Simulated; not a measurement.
# GeH3S (doublet): wave-function methods side by side at distance Ge1–S2 = 3.016 Å, cc-pVDZ

Aim: climb from Hartree-Fock through coupled cluster and multireference methods for GeH3S (doublet) at one geometry and basis, and see what each rung misses.

Program: an electronic-structure code, Gaussian basis. Level of theory: cc-pVDZ, core rule «outside noble gas», up to 19 orbitals frozen. These are calculated values, not measurements.

The runs, in order: UHF; CCSD(T) on ROHF; CCSD(T) on UHF; BCCD(T) on ROHF; CISD; CCSDT(Q) on ROHF; CCSDT(Q) on UHF; CASSCF and MRCISD+Q, 3 electrons in 3 orbitals; CASSCF and NEVPT2, 3 electrons in 3 orbitals.

17 further runs of the same task are left out: 2 for a mislabelled method, 11 that didn't finish, 4 set aside as unsound or not needed.

### Step 1. The system

The geometry derives from a PBE0/def2-TZVP stationary point (not a proven minimum). One bond is set to the value named and the two fragments are kept rigid. No spin-orbit coupling is included. The filled d shell of Ge may be among the frozen orbitals whatever the setting's name suggests; the logs give the count.

5 atoms, charge 0, spin multiplicity 2.

Atoms are counted from 1 here; the program's logs count them from 0.

Bond lengths: Ge1–H3 1.550 Å, Ge1–H4 1.545 Å, S2–H5 1.343 Å. Angles: H3–Ge1–H4 110.8°.

As a file:

```xyz
5
charge 0, multiplicity 2
Ge    0.04608    0.02801    0.91695
S    -0.06610   -0.09775   -2.09434
H    -0.83468    1.20091    1.41829
H    -0.52733   -1.32805    1.38686
H     0.14402    1.21814   -2.26145
```

In the tables R marks a restricted open-shell determinant and U an unrestricted one; 'pair' is the active space of 3 electrons in 3 orbitals; energies count from the table's Hartree-Fock row.

### Step 2. UHF

in.yaml reads:

```yaml
crystal:
  periodic: [false, false, false]
  atoms:
    - {symbol: Ge, position_ang: [0.046081, 0.028012, 0.916947]}
    - {symbol: S, position_ang: [-0.066105, -0.097753, -2.094341]}
    - {symbol: H, position_ang: [-0.834680, 1.200909, 1.418291]}
    - {symbol: H, position_ang: [-0.527330, -1.328054, 1.386856]}
    - {symbol: H, position_ang: [0.144019, 1.218139, -2.261450]}
basis:
  gaussian: {orbitals: cc-pVDZ}
magnetization: {spin_polarized: true, initial_magnetization: 1}
hamiltonian: {xc: hf}
output: {orbitals: {seedname: orbitals}}
```

The run is started by

```console
$ dft run in.yaml --threads 1 --pin off --events-out ev --progress --plain --max-ram 2393MiB
```

Standard output:

```text
Functional definition: HF
  name "HF"
  cite "Fock, Z. Phys. 61, 126 (1930) doi:10.1007/BF01340294"
  parent pbe
  exchange = exact_x
  correlation = 0
651 factors; integrals over basis functions are off by at most 9.9e-4 eV
mean field evaluation 1: about -67333.7379 eV, gradient 1.3e1 eV
mean field evaluation 2: about -67333.7406 eV, gradient 1.3e1 eV
mean field evaluation 4: about -67335.5621 eV, gradient 1.9e0 eV
mean field evaluation 8: about -67335.7647 eV, gradient 7.0e-1 eV
mean field evaluation 16: about -67335.0878 eV, gradient 4.6e0 eV
mean field evaluation 32: about -67335.2057 eV, gradient 1.0e0 eV
mean field evaluation 64: about -67334.4788 eV, gradient 5.6e0 eV
mean field evaluation 96: about -67331.9324 eV, gradient 6.5e0 eV
mean field evaluation 128: about -67334.4193 eV, gradient 1.2e-1 eV
mean field -67335.87298255 eV, -2474.5476902148 hartree, gradient 5.1e-5 eV, S^2 1.038124; 2 other end points of the search recorded, 0 dependent functions left out
reference -67335.87298255 eV, -2474.5476902148 hartree; 26, 25 occupied and 34, 35 virtual orbitals, 651 factors
Total energy: -67335.87298255 eV, -2474.5476902148 hartree
```

It took 4.1 s on 1 thread of Arm Neoverse V1, shared host.

From the report: ⟨S²⟩ of the determinant 1.038 (pure doublet: 0.75).

### Step 3. CCSD(T) on ROHF

in.yaml: that of step 2 with these lines changed.

```diff
@@ -10,4 +10,3 @@
   gaussian: {orbitals: cc-pVDZ}
-magnetization: {spin_polarized: true, initial_magnetization: 1}
-hamiltonian: {xc: hf}
-output: {orbitals: {seedname: orbitals}}
+magnetization: {spin_polarized: false, initial_magnetization: 1}
+correlation: {method: ccsd_t, electrons: outside_noble_gas}
```

The command is unchanged.

Standard output:

```text
Functional definition: HF
  name "HF"
  cite "Fock, Z. Phys. 61, 126 (1930) doi:10.1007/BF01340294"
  parent pbe
  exchange = exact_x
  correlation = 0
651 factors; integrals over basis functions are off by at most 9.9e-4 eV
mean field evaluation 1: about -67333.6867 eV, gradient 1.8e1 eV
mean field evaluation 2: about -67333.6891 eV, gradient 1.8e1 eV
mean field evaluation 4: about -67335.3393 eV, gradient 2.9e0 eV
mean field evaluation 8: about -67335.5665 eV, gradient 1.5e-1 eV
mean field evaluation 16: about -67333.6858 eV, gradient 1.8e1 eV
mean field evaluation 32: about -67335.3030 eV, gradient 1.1e-4 eV
mean field evaluation 64: about -67333.6769 eV, gradient 7.3e0 eV
mean field evaluation 96: about -67335.0421 eV, gradient 2.1e0 eV
mean field evaluation 128: about -67335.2865 eV, gradient 6.3e-3 eV
mean field -67335.56707150 eV, -2474.5364481908 hartree, gradient 8.9e-6 eV, S^2 0.750000; 6 other end points of the search recorded, 0 dependent functions left out
mean field evaluation 160: about -67335.8725 eV, gradient 7.1e-2 eV
mean field evaluation 192: about -67334.8770 eV, gradient 2.9e0 eV
determinant -67335.56707150 eV, -2474.5364481908 hartree, with singles and doubles -67342.67907652 eV, -2474.7978095546 hartree
determinant -67335.30295241 eV, -2474.5267419933 hartree, with singles and doubles -67342.59159911 eV, -2474.7945948191 hartree
determinant -67335.28651271 eV, -2474.5261378456 hartree, with singles and doubles -67342.65594552 eV, -2474.7969595063 hartree
determinant -67334.76775753 eV, -2474.5070739445 hartree, with singles and doubles -67341.64353324 eV, -2474.7597540413 hartree
determinant -67332.40451560 eV, -2474.4202264054 hartree, with singles and doubles -67340.28675758 eV, -2474.7098934551 hartree
determinant -67335.56707150 eV, -2474.5364481908 hartree, with singles and doubles -67342.68568333 eV, -2474.7980523505 hartree
determinant -67335.30295241 eV, -2474.5267419933 hartree, with singles and doubles -67342.66232156 eV, -2474.7971938214 hartree
determinant -67335.28651271 eV, -2474.5261378456 hartree, with singles and doubles -67342.67953500 eV, -2474.7978264038 hartree
19 core orbitals not correlated: weight in the atoms' cores, before any rotation towards them, 1.000 or more for the frozen orbitals, at most 0.000 for the correlated occupied ones
reference -67335.56707150 eV, -2474.5364481908 hartree; 7, 6 occupied and 34, 35 virtual orbitals, 651 factors
second order -5.97927344 eV of doubles, -0.03374319 eV of singles
cycle   1  -7.11860880 eV  change    3.0e-6 eV  update   3.6e-6
perturbative correction -0.24968433 eV, -0.0091757298 hartree
Total energy: -67342.93536462 eV, -2474.8072279688 hartree
```

Run time: 17 s. Hardware: 1 thread of Arm Neoverse V1, shared host.

From the report: correlation -7.3683 eV; T1 0.034; largest double amplitude 0.08.

### Step 4. CCSD(T) on UHF

in.yaml: that of step 3 with these lines changed.

```diff
@@ -10,3 +10,3 @@
   gaussian: {orbitals: cc-pVDZ}
-magnetization: {spin_polarized: false, initial_magnetization: 1}
+magnetization: {spin_polarized: true, initial_magnetization: 1}
 correlation: {method: ccsd_t, electrons: outside_noble_gas}
```

The command is unchanged.

Standard output:

```text
Functional definition: HF
  name "HF"
  cite "Fock, Z. Phys. 61, 126 (1930) doi:10.1007/BF01340294"
  parent pbe
  exchange = exact_x
  correlation = 0
651 factors; integrals over basis functions are off by at most 9.9e-4 eV
mean field evaluation 1: about -67333.7379 eV, gradient 1.3e1 eV
mean field evaluation 2: about -67333.7406 eV, gradient 1.3e1 eV
mean field evaluation 4: about -67335.5621 eV, gradient 1.9e0 eV
mean field evaluation 8: about -67335.7647 eV, gradient 7.0e-1 eV
mean field evaluation 16: about -67335.8730 eV, gradient 2.5e-6 eV
mean field evaluation 32: about -67335.2927 eV, gradient 4.0e0 eV
mean field evaluation 64: about -67335.8720 eV, gradient 2.1e-1 eV
mean field evaluation 96: about -67329.8422 eV, gradient 4.8e0 eV
mean field evaluation 128: about -67335.2387 eV, gradient 2.6e0 eV
mean field evaluation 160: about -67334.0688 eV, gradient 1.5e0 eV
mean field evaluation 192: about -67334.0703 eV, gradient 1.5e0 eV
mean field evaluation 224: about -67334.1685 eV, gradient 8.5e-1 eV
mean field evaluation 256: about -67335.5974 eV, gradient 2.1e-1 eV
mean field -67335.87298255 eV, -2474.5476902148 hartree, gradient 2.9e-6 eV, S^2 1.038122; 10 other end points of the search recorded, 0 dependent functions left out
determinant -67335.87298255 eV, -2474.5476902148 hartree, with singles and doubles -67342.67928664 eV, -2474.7978172765 hartree
determinant -67335.64200617 eV, -2474.5392019891 hartree, with singles and doubles -67342.59891693 eV, -2474.7948637442 hartree
determinant -67334.99356798 eV, -2474.5153723253 hartree, with singles and doubles -67341.63747282 eV, -2474.7595313248 hartree
determinant -67335.87298255 eV, -2474.5476902148 hartree, with singles and doubles -67342.69360202 eV, -2474.7983433569 hartree
determinant -67335.64200617 eV, -2474.5392019891 hartree, with singles and doubles -67342.62794922 eV, -2474.7959306610 hartree
determinant -67335.59557820 eV, -2474.5374957930 hartree, with singles and doubles -67342.66355114 eV, -2474.7972390077 hartree
determinant -67335.59557820 eV, -2474.5374957930 hartree, with singles and doubles -67342.67585011 eV, -2474.7976909862 hartree
19 core orbitals not correlated: weight in the atoms' cores, before any rotation towards them, 0.999 or more for the frozen orbitals, at most 0.000 for the correlated occupied ones
reference -67335.87298255 eV, -2474.5476902148 hartree; 7, 6 occupied and 34, 35 virtual orbitals, 651 factors
second order -5.48463286 eV of doubles, -0.00000000 eV of singles
cycle   1  -6.82061839 eV  change    1.1e-6 eV  update   4.9e-6
perturbative correction -0.21340820 eV, -0.0078426067 hartree
Total energy: -67342.90700914 eV, -2474.8061859241 hartree
```

Run time: 23 s. Hardware: 1 thread of Arm Neoverse V1, shared host.

From the report: ⟨S²⟩ of the determinant 1.038 (pure doublet: 0.75); correlation -7.0340 eV; T1 0.051; largest double amplitude 0.10.

### Step 5. BCCD(T) on ROHF

in.yaml: that of step 4 with these lines changed.

```diff
@@ -10,3 +10,3 @@
   gaussian: {orbitals: cc-pVDZ}
-magnetization: {spin_polarized: true, initial_magnetization: 1}
-correlation: {method: ccsd_t, electrons: outside_noble_gas}
+magnetization: {spin_polarized: false, initial_magnetization: 1}
+correlation: {method: bccd_t, electrons: outside_noble_gas}
```

Same command.

Standard output:

```text
Functional definition: HF
  name "HF"
  cite "Fock, Z. Phys. 61, 126 (1930) doi:10.1007/BF01340294"
  parent pbe
  exchange = exact_x
  correlation = 0
651 factors; integrals over basis functions are off by at most 9.9e-4 eV
mean field evaluation 1: about -67333.6867 eV, gradient 1.8e1 eV
mean field evaluation 2: about -67333.6891 eV, gradient 1.8e1 eV
mean field evaluation 4: about -67335.3393 eV, gradient 2.9e0 eV
mean field evaluation 8: about -67335.5665 eV, gradient 1.5e-1 eV
mean field evaluation 16: about -67333.6858 eV, gradient 1.8e1 eV
mean field evaluation 32: about -67335.3030 eV, gradient 1.1e-4 eV
mean field evaluation 64: about -67333.6769 eV, gradient 7.3e0 eV
mean field evaluation 96: about -67335.0421 eV, gradient 2.1e0 eV
mean field evaluation 128: about -67335.2865 eV, gradient 6.3e-3 eV
mean field -67335.56707150 eV, -2474.5364481908 hartree, gradient 8.9e-6 eV, S^2 0.750000; 6 other end points of the search recorded, 0 dependent functions left out
mean field evaluation 160: about -67335.8725 eV, gradient 7.1e-2 eV
mean field evaluation 192: about -67334.8770 eV, gradient 2.9e0 eV
determinant -67335.56707150 eV, -2474.5364481908 hartree, with singles and doubles -67342.67907652 eV, -2474.7978095546 hartree
determinant -67335.30295241 eV, -2474.5267419933 hartree, with singles and doubles -67342.59159911 eV, -2474.7945948191 hartree
determinant -67335.28651271 eV, -2474.5261378456 hartree, with singles and doubles -67342.65594552 eV, -2474.7969595063 hartree
determinant -67334.76775753 eV, -2474.5070739445 hartree, with singles and doubles -67341.64353324 eV, -2474.7597540413 hartree
determinant -67332.40451560 eV, -2474.4202264054 hartree, with singles and doubles -67340.28675758 eV, -2474.7098934551 hartree
determinant -67335.56707150 eV, -2474.5364481908 hartree, with singles and doubles -67342.68568333 eV, -2474.7980523505 hartree
determinant -67335.30295241 eV, -2474.5267419933 hartree, with singles and doubles -67342.66232156 eV, -2474.7971938214 hartree
determinant -67335.28651271 eV, -2474.5261378456 hartree, with singles and doubles -67342.67953500 eV, -2474.7978264038 hartree
19 core orbitals not correlated: weight in the atoms' cores, before any rotation towards them, 1.000 or more for the frozen orbitals, at most 0.000 for the correlated occupied ones
reference -67335.56707150 eV, -2474.5364481908 hartree; 7, 6 occupied and 34, 35 virtual orbitals, 651 factors
second order -5.97927344 eV of doubles, -0.03374319 eV of singles
cycle   1  -7.11290293 eV  change    5.7e-3 eV  update   2.4e-2
cycle   2  -7.11335899 eV  change   -4.6e-4 eV  update   8.5e-3
cycle   3  -7.11326230 eV  change    9.7e-5 eV  update   5.5e-3
cycle   4  -7.11104024 eV  change    2.2e-3 eV  update   3.9e-3
cycle   5  -7.11248963 eV  change   -1.4e-3 eV  update   3.0e-3
cycle   6  -7.11348645 eV  change   -1.0e-3 eV  update   1.9e-3
cycle   7  -7.11303209 eV  change    4.5e-4 eV  update   9.2e-4
cycle   8  -7.11309904 eV  change   -6.7e-5 eV  update   4.8e-4
cycle   9  -7.11307760 eV  change    2.1e-5 eV  update   2.9e-4
cycle  10  -7.11302468 eV  change    5.3e-5 eV  update   2.0e-4
cycle  11  -7.11300970 eV  change    1.5e-5 eV  update   1.2e-4
cycle  12  -7.11295007 eV  change    6.0e-5 eV  update   6.8e-5
cycle  13  -7.11294711 eV  change    3.0e-6 eV  update   4.2e-5
cycle  14  -7.11294364 eV  change    3.5e-6 eV  update   2.8e-5
cycle  15  -7.11293625 eV  change    7.4e-6 eV  update   1.5e-5
perturbative correction -0.24977001 eV, -0.0091788787 hartree
Total energy: -67342.92977776 eV, -2474.8070226554 hartree
```

Run time: 18 s. Hardware: 1 thread of Arm Neoverse V1, shared host.

From the report: correlation -7.3627 eV; largest double amplitude 0.09.

### Step 6. CISD

in.yaml: that of step 5 with these lines changed.

```diff
@@ -11,2 +11,2 @@
 magnetization: {spin_polarized: false, initial_magnetization: 1}
-correlation: {method: bccd_t, electrons: outside_noble_gas}
+correlation: {active_space: {ras: {orbitals: [6, 1, 34], electrons: 13, max_holes: 2, max_particles: 2}, fixed_orbitals: true}}
```

Same command.

Standard output:

```text
Functional definition: HF
  name "HF"
  cite "Fock, Z. Phys. 61, 126 (1930) doi:10.1007/BF01340294"
  parent pbe
  exchange = exact_x
  correlation = 0
651 factors; integrals over basis functions are off by at most 9.9e-4 eV
mean field evaluation 1: about -67333.6867 eV, gradient 1.8e1 eV
mean field evaluation 2: about -67333.6891 eV, gradient 1.8e1 eV
mean field evaluation 4: about -67335.3393 eV, gradient 2.9e0 eV
mean field evaluation 8: about -67335.5665 eV, gradient 1.5e-1 eV
mean field evaluation 16: about -67334.7496 eV, gradient 4.2e0 eV
mean field evaluation 32: about -67335.3027 eV, gradient 8.7e-2 eV
mean field -67335.56707150 eV, -2474.5364481908 hartree, gradient 8.9e-6 eV, S^2 0.750000; 3 other end points of the search recorded, 0 dependent functions left out
reference -67335.56707150 eV, -2474.5364481908 hartree; 26, 25 occupied and 34, 35 virtual orbitals, 651 factors
state -67341.97346368 eV, -2474.7718787612 hartree
Total energy: -67341.97346368 eV, -2474.7718787612 hartree
```

Run time: 7.5 s. Hardware: 1 thread of Arm Neoverse V1, shared host.

From the report: 108,671 determinants.

### Step 7. CCSDT(Q) on ROHF

in.yaml: that of step 6 with these lines changed.

```diff
@@ -11,2 +11,2 @@
 magnetization: {spin_polarized: false, initial_magnetization: 1}
-correlation: {active_space: {ras: {orbitals: [6, 1, 34], electrons: 13, max_holes: 2, max_particles: 2}, fixed_orbitals: true}}
+correlation: {method: ccsdt_q, electrons: outside_noble_gas}
```

Same command.

Standard output:

```text
Functional definition: HF
  name "HF"
  cite "Fock, Z. Phys. 61, 126 (1930) doi:10.1007/BF01340294"
  parent pbe
  exchange = exact_x
  correlation = 0
1183 factors; integrals over basis functions are off by at most 2.0e-7 eV
mean field evaluation 1: about -67333.6662 eV, gradient 1.8e1 eV
mean field evaluation 2: about -67333.6843 eV, gradient 1.8e1 eV
mean field evaluation 4: about -67335.3380 eV, gradient 2.9e0 eV
mean field evaluation 8: about -67335.5567 eV, gradient 5.5e-1 eV
mean field evaluation 16: about -67335.5672 eV, gradient 1.0e-5 eV
mean field evaluation 32: about -67335.2952 eV, gradient 4.1e-1 eV
mean field evaluation 64: about -67335.0467 eV, gradient 1.1e0 eV
mean field evaluation 96: about -67332.4188 eV, gradient 9.6e-1 eV
mean field evaluation 128: about -67334.7679 eV, gradient 1.9e-4 eV
mean field evaluation 160: about -67335.3195 eV, gradient 1.0e0 eV
mean field -67335.56717844 eV, -2474.5364521210 hartree, gradient 1.7e-6 eV, S^2 0.750000; 6 other end points of the search recorded, 0 dependent functions left out
mean field evaluation 192: about -67325.6912 eV, gradient 1.6e1 eV
mean field evaluation 224: about -67335.6267 eV, gradient 4.3e-1 eV
determinant -67335.56717844 eV, -2474.5364521210 hartree, with singles and doubles -67342.67920534 eV, -2474.7978142890 hartree
determinant -67335.30307066 eV, -2474.5267463389 hartree, with singles and doubles -67342.59173036 eV, -2474.7945996425 hartree
determinant -67335.28662862 eV, -2474.5261421051 hartree, with singles and doubles -67342.65607876 eV, -2474.7969644025 hartree
determinant -67334.76787772 eV, -2474.5070783611 hartree, with singles and doubles -67341.64366326 eV, -2474.7597588191 hartree
determinant -67332.40462119 eV, -2474.4202302856 hartree, with singles and doubles -67340.28690660 eV, -2474.7098989318 hartree
determinant -67335.56717844 eV, -2474.5364521210 hartree, with singles and doubles -67342.68581238 eV, -2474.7980570931 hartree
determinant -67335.30307066 eV, -2474.5267463389 hartree, with singles and doubles -67342.66245167 eV, -2474.7971986027 hartree
determinant -67335.28662862 eV, -2474.5261421051 hartree, with singles and doubles -67342.67966572 eV, -2474.7978312075 hartree
mean field evaluation 256: about -67335.5672 eV, gradient 3.1e-4 eV
19 core orbitals not correlated: weight in the atoms' cores, before any rotation towards them, 1.000 or more for the frozen orbitals, at most 0.000 for the correlated occupied ones
reference -67335.56717844 eV, -2474.5364521210 hartree; 7, 6 occupied and 34, 35 virtual orbitals, 1183 factors
second order -5.97932837 eV of doubles, -0.03374341 eV of singles
cycle   1  -6.73868171 eV  change   -7.2e-1 eV  update   9.7e-2
cycle   2  -7.13023559 eV  change   -3.9e-1 eV  update   5.3e-2
cycle   3  -7.39812007 eV  change   -2.7e-1 eV  update   3.9e-2
cycle   4  -7.39120676 eV  change    6.9e-3 eV  update   1.7e-2
cycle   5  -7.39616188 eV  change   -5.0e-3 eV  update   1.4e-2
cycle   6  -7.40908439 eV  change   -1.3e-2 eV  update   8.6e-3
cycle   7  -7.41102632 eV  change   -1.9e-3 eV  update   6.9e-3
cycle   8  -7.41296665 eV  change   -1.9e-3 eV  update   4.8e-3
cycle   9  -7.41773596 eV  change   -4.8e-3 eV  update   3.4e-3
cycle  10  -7.41704750 eV  change    6.9e-4 eV  update   1.9e-3
cycle  11  -7.41625999 eV  change    7.9e-4 eV  update   1.2e-3
cycle  12  -7.41708809 eV  change   -8.3e-4 eV  update   8.2e-4
cycle  13  -7.41725566 eV  change   -1.7e-4 eV  update   4.9e-4
cycle  14  -7.41769852 eV  change   -4.4e-4 eV  update   3.3e-4
cycle  15  -7.41793400 eV  change   -2.4e-4 eV  update   2.0e-4
cycle  16  -7.41784392 eV  change    9.0e-5 eV  update   1.2e-4
cycle  17  -7.41787530 eV  change   -3.1e-5 eV  update   8.6e-5
cycle  18  -7.41790077 eV  change   -2.5e-5 eV  update   5.2e-5
cycle  19  -7.41791709 eV  change   -1.6e-5 eV  update   3.8e-5
cycle  20  -7.41792998 eV  change   -1.3e-5 eV  update   2.6e-5
cycle  21  -7.41792817 eV  change    1.8e-6 eV  update   1.7e-5
cycle  22  -7.41791957 eV  change    8.6e-6 eV  update   1.2e-5
cycle  23  -7.41791122 eV  change    8.3e-6 eV  update   7.2e-6
cycle  24  -7.41791162 eV  change   -3.9e-7 eV  update   3.8e-6
cycle  25  -7.41791277 eV  change   -1.2e-6 eV  update   2.3e-6
cycle  26  -7.41791316 eV  change   -4.0e-7 eV  update   1.3e-6
perturbative correction -0.02467939 eV, -0.0009069507 hartree
Total energy: -67343.00977099 eV, -2474.8099623525 hartree
```

Run time: 2.7 min. Hardware: 1 thread of Arm Neoverse V1, shared host; peak memory 0.78 GiB.

From the report: correlation -7.4426 eV; T1 0.041; largest double amplitude 0.10.

(Part 1 of 2 ends here.)
